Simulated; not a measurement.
# C₂H₆Ga radical: one molecule under many settings, part 2 of 2

Gaussian basis; the settings change from run to run. Earlier steps stand in the parts before.

**7. B97/aug-cc-pVTZ**

This run has atoms shaken by 0.03 Å.

The input, in.yaml:

```yaml
crystal:
  periodic: [false, false, false]
  atoms:
    - {symbol: C, position_ang: [-0.727244, 1.184396, -0.941640]}
    - {symbol: Ga, position_ang: [0.927131, 0.232592, -0.559569]}
    - {symbol: C, position_ang: [0.858715, -1.150994, 0.969288]}
    - {symbol: H, position_ang: [-1.535160, 0.416388, -1.314147]}
    - {symbol: H, position_ang: [-0.673620, 1.932723, -1.738596]}
    - {symbol: H, position_ang: [-1.159966, 1.644913, -0.104711]}
    - {symbol: H, position_ang: [0.123901, -1.882564, 0.597778]}
    - {symbol: H, position_ang: [1.805831, -1.629129, 1.079457]}
    - {symbol: H, position_ang: [0.534640, -0.702050, 1.871935]}
basis:
  gaussian: {orbitals: aug-cc-pVTZ}
magnetization: {spin_polarized: true, initial_magnetization: 1}
hamiltonian: {xc: {name: B97}}
output: {forces: true}
```

On the command line:

```console
$ dft run in.yaml --threads 4 --pin off --events-out ev --progress --plain --max-ram 10444MiB
```

What it wrote, shortened:

```text
Functional definition: B97
  name "B97"
  cite "Becke, J. Chem. Phys. 107, 8554 (1997) doi:10.1063/1.475007"
[...]
      + integral(e_c_pw_opposite_spin*poly(b97_u_opposite, cos0, cos1, cos2))
1257 factors; their error is unknown
[...]
mean field -54547.35841267 eV, -2004.5784481380 hartree, gradient 7.0e-5 eV, S^2 0.751843; 0 other end points of the search recorded, 0 dependent functions left out
[...]
reference -54547.35848260 eV, -2004.5784507081 hartree; 25, 24 occupied and 264, 265 virtual orbitals, 1257 factors
Total energy: -54547.35848260 eV, -2004.5784507081 hartree
Atom 0 at    -0.727244     1.184396    -0.941640 Å, force    -1.706232    -1.248454    -2.418349 eV/Å
Atom 1 at     0.927131     0.232592    -0.559569 Å, force     0.602220    -0.639921     0.578364 eV/Å
Atom 2 at     0.858715    -1.150994     0.969288 Å, force    -0.230205    -0.000162    -1.805957 eV/Å
Atom 3 at    -1.535160     0.416388    -1.314147 Å, force     1.405594     1.079332     0.619442 eV/Å
Atom 4 at    -0.673620     1.932723    -1.738596 Å, force     0.156598    -0.056185     0.049415 eV/Å
Atom 5 at    -1.159966     1.644913    -0.104711 Å, force    -0.548084     0.704536     1.504225 eV/Å
Atom 6 at     0.123901    -1.882564     0.597778 Å, force     0.063369     0.082878     0.260171 eV/Å
Atom 7 at     1.805831    -1.629129     1.079457 Å, force     0.666071    -0.374921     0.219866 eV/Å
Atom 8 at     0.534640    -0.702050     1.871935 Å, force    -0.409331     0.452897     0.992822 eV/Å
Dipole moment:    -0.099820     0.027977     0.031344 e Å
```

Wall time 15 s (4 threads of Arm Neoverse V1, shared host); peak memory 1.1 GiB.

Largest force 3.212 eV/Å, dipole 0.52 D, ⟨S²⟩ 0.752.

**8. PBE-QIDH/cc-pVTZ-DK**

The input, in.yaml:

```yaml
crystal:
  periodic: [false, false, false]
  atoms:
    - {symbol: C, position_ang: [-0.788115, 1.168834, -0.960843]}
    - {symbol: Ga, position_ang: [0.921573, 0.259054, -0.470737]}
    - {symbol: C, position_ang: [0.859088, -1.167050, 0.926882]}
    - {symbol: H, position_ang: [-1.511231, 0.412868, -1.282879]}
    - {symbol: H, position_ang: [-0.669704, 1.908717, -1.751084]}
    - {symbol: H, position_ang: [-1.190969, 1.661004, -0.069822]}
    - {symbol: H, position_ang: [0.112838, -1.914398, 0.639701]}
    - {symbol: H, position_ang: [1.818153, -1.659508, 1.080685]}
    - {symbol: H, position_ang: [0.536868, -0.715820, 1.870896]}
basis:
  gaussian: {orbitals: cc-pVTZ-DK}
magnetization: {spin_polarized: true, initial_magnetization: 1}
hamiltonian: {xc: {name: PBE-QIDH}}
```

Launched as before.

What it wrote, shortened:

```text
Functional definition: PBE-QIDH
  name "PBE-QIDH"
  cite "Brémond, Sancho-García, Pérez-Jiménez & Adamo, J. Chem. Phys. 141, 031101 (2014) doi:10.1063/1.4890314"
  cite "Perdew, Burke & Ernzerhof, Phys. Rev. Lett. 77, 3865 (1996) doi:10.1103/PhysRevLett.77.3865"
[...]
1068 factors; integrals over basis functions are off by at most 1.1e-3 eV
[...]
mean field -55042.13228569 eV, -2022.7610526017 hartree, gradient 6.9e-6 eV, S^2 0.754746; 0 other end points of the search recorded, 0 dependent functions left out
11 core orbitals not correlated: weight in the atoms' cores, before any rotation towards them, 1.000 or more for the frozen orbitals, at most 0.000 for the correlated occupied ones
reference -55042.13229813 eV, -2022.7610530590 hartree; 14, 13 occupied and 162, 163 virtual orbitals, 1068 factors
second order -15.66955152 eV of doubles, -0.00000000 eV of singles
Total energy: -55047.35548197 eV, -2022.9530015247 hartree
Relativity: scalar
```

Wall time 4.5 s (4 threads of Arm Neoverse V1, shared host); peak memory 0.49 GiB.

⟨S²⟩ 0.755.

**9. wPBEh/def2-TZVPP**

Set apart from the defaults: relativity set to scalar, the search for lower states set to off.

Edit in.yaml of step 8 so:

```diff
@@ -13,4 +13,6 @@
 basis:
-  gaussian: {orbitals: cc-pVTZ-DK}
+  gaussian: {orbitals: def2-TZVPP}
 magnetization: {spin_polarized: true, initial_magnetization: 1}
-hamiltonian: {xc: {name: PBE-QIDH}}
+hamiltonian: {xc: {name: wPBEh}, pseudopotentials: {relativity: scalar}}
+scf: {lower_state_search: off}
+output: {forces: true}
```

Launched as before.

What it wrote, shortened:

```text
Functional definition: wPBEh
  name "wPBEh"
  cite "Heyd, Scuseria & Ernzerhof, J. Chem. Phys. 118, 8207 (2003) doi:10.1063/1.1564060"
  cite "Krukau, Vydrov, Izmaylov & Scuseria, J. Chem. Phys. 125, 224106 (2006) doi:10.1063/1.2404663"
  cite "Heyd & Scuseria, J. Chem. Phys. 120, 7274 (2004) doi:10.1063/1.1668634"
  cite "Ernzerhof & Perdew, J. Chem. Phys. 109, 3313 (1998) doi:10.1063/1.476928"
  cite "Perdew, Burke & Ernzerhof, Phys. Rev. Lett. 77, 3865 (1996) doi:10.1103/PhysRevLett.77.3865"
  parent pbe
[...]
1127 factors; their error is unknown
106 factors; integrals over basis functions are off by at most 5.4e-7 eV
[...]
mean field -54951.33433424 eV, -2019.4242894310 hartree, gradient 2.9e-6 eV, S^2 0.752253; 0 other end points of the search recorded, 0 dependent functions left out
[...]
Atom 0 at    -0.788115     1.168834    -0.960843 Å, force     0.060563    -0.020261     0.009674 eV/Å
Atom 1 at     0.921573     0.259054    -0.470737 Å, force    -0.164751    -0.049903     0.081970 eV/Å
Atom 2 at     0.859088    -1.167050     0.926882 Å, force     0.014619     0.046073    -0.043007 eV/Å
Atom 3 at    -1.511231     0.412868    -1.282879 Å, force     0.037516     0.014880     0.009554 eV/Å
Atom 4 at    -0.669704     1.908717    -1.751084 Å, force     0.011433    -0.028266     0.026163 eV/Å
Atom 5 at    -1.190969     1.661004    -0.069822 Å, force     0.028169    -0.019752    -0.022947 eV/Å
Atom 6 at     0.112838    -1.914398     0.639701 Å, force     0.025796     0.031914    -0.005770 eV/Å
Atom 7 at     1.818153    -1.659508     1.080685 Å, force    -0.026068     0.025909    -0.016300 eV/Å
Atom 8 at     0.536868    -0.715820     1.870896 Å, force     0.012724    -0.000594    -0.039338 eV/Å
Dipole moment:    -0.092192    -0.026541     0.047597 e Å
Checks for a lower state left out: stability, starts, cluster_reference, orbital_swaps, neighbouring_geometries, increment
```

Run time: 3.2 s. Hardware: 4 threads of Arm Neoverse V1, shared host; peak memory 0.5 GiB.

Largest force 0.191 eV/Å, dipole 0.51 D, ⟨S²⟩ 0.752.

**10. PBE0-DH/cc-pVTZ**

Set apart from the defaults: atoms shaken by 0.08 Å, high accuracy.

The input, in.yaml:

```yaml
crystal:
  periodic: [false, false, false]
  atoms:
    - {symbol: C, position_ang: [-0.990164, 1.074941, -0.906736]}
    - {symbol: Ga, position_ang: [1.096888, 0.089507, -0.569868]}
    - {symbol: C, position_ang: [0.985525, -1.060168, 1.000082]}
    - {symbol: H, position_ang: [-1.457012, 0.426964, -1.258926]}
    - {symbol: H, position_ang: [-0.662127, 1.780473, -1.887539]}
    - {symbol: H, position_ang: [-1.197994, 1.708080, -0.108931]}
    - {symbol: H, position_ang: [-0.100503, -1.894158, 0.815067]}
    - {symbol: H, position_ang: [1.817895, -1.573689, 1.083239]}
    - {symbol: H, position_ang: [0.584791, -0.724042, 1.817009]}
basis:
  gaussian: {orbitals: cc-pVTZ}
magnetization: {spin_polarized: true, initial_magnetization: 1}
hamiltonian: {xc: {name: PBE0-DH}}
accuracy: high
```

Launched as before.

What it wrote, shortened:

```text
Functional definition: PBE0-DH
  name "PBE0-DH"
  cite "Brémond & Adamo, J. Chem. Phys. 135, 024106 (2011) doi:10.1063/1.3604569"
  cite "Perdew, Burke & Ernzerhof, Phys. Rev. Lett. 77, 3865 (1996) doi:10.1103/PhysRevLett.77.3865"
[...]
3285 factors; integrals over basis functions are off by at most 6.4e-9 eV
[...]
mean field -54532.03034709 eV, -2004.0151521179 hartree, gradient 1.5e-8 eV, S^2 0.762640; 0 other end points of the search recorded, 0 dependent functions left out
11 core orbitals not correlated: weight in the atoms' cores, before any rotation towards them, 1.000 or more for the frozen orbitals, at most 0.000 for the correlated occupied ones
reference -54532.03034912 eV, -2004.0151521923 hartree; 14, 13 occupied and 162, 163 virtual orbitals, 3285 factors
second order -17.08530770 eV of doubles, -0.00000000 eV of singles
Total energy: -54534.16601258 eV, -2004.0936363770 hartree
```

It took 15 s on 4 threads of Arm Neoverse V1, shared host; peak memory 1.1 GiB.

⟨S²⟩ 0.763.

**11. The runs in one table**

| level | charge | multiplicity | geometry | functions | energy (eV) | time |
| --- | --- | --- | --- | --- | --- | --- |
| B3LYP/def2-mTZVP | 0 | 2 | shaken | 92 | -54549.424 | 1.7 s |
| CAM-B3LYP/def2-TZVP | 0 | 2 | relaxed | 146 | -54551.710 | 2.9 s |
| B3LYP/def2-TZVPD | 0 | 2 | relaxed | 182 | -54551.417 | 6.5 s |
| r2SCANh/6-31G* | 1 | 1 | relaxed | 77 | -54532.158 | 1.3 s |
| RPBE/def2-mTZVP | 0 | 2 | relaxed | 92 | -54547.807 | 0.85 s |
| B97/aug-cc-pVTZ | 0 | 2 | shaken | 289 | -54547.358 | 15 s |
| PBE-QIDH/cc-pVTZ-DK | 0 | 2 | relaxed | 187 | -55047.355 | 4.5 s |
| wPBEh/def2-TZVPP | 0 | 2 | relaxed | 194 | -54951.334 | 3.2 s |
| PBE0-DH/cc-pVTZ | 0 | 2 | shaken | 187 | -54534.166 | 15 s |

**12. Outcome**

The summary covers parts 1 to 2.

| quantity | value |
| --- | --- |
| runs | 9 |
| quickest | RPBE/def2-mTZVP, 0.85 s |
| slowest | B97/aug-cc-pVTZ, 15 s |
| spread of total energies, same state and geometry | 499.5 eV |
| dipole, same state and geometry | 0.41 to 0.51 D |

In words: B97/aug-cc-pVTZ took 18 times as long as RPBE/def2-mTZVP. The jobs differ in tasks and options as well as level. The totals spread over 500 eV; they can't be compared across methods or bases. Some of these runs are scalar-relativistic and others not, which shifts the totals of all-electron atoms past neon by several eV an atom and more; core potentials, where a basis has them, take the core out of the total altogether. At the PBE0-D4/def2-TZVP geometry and in the same state, the sound runs without point charges leave forces up to 0.27 eV/Å (B3LYP/def2-TZVPD), against 7.9 eV/Å where the atoms were moved. At that geometry and state the dipole changes by 25 % between the lowest and highest value.
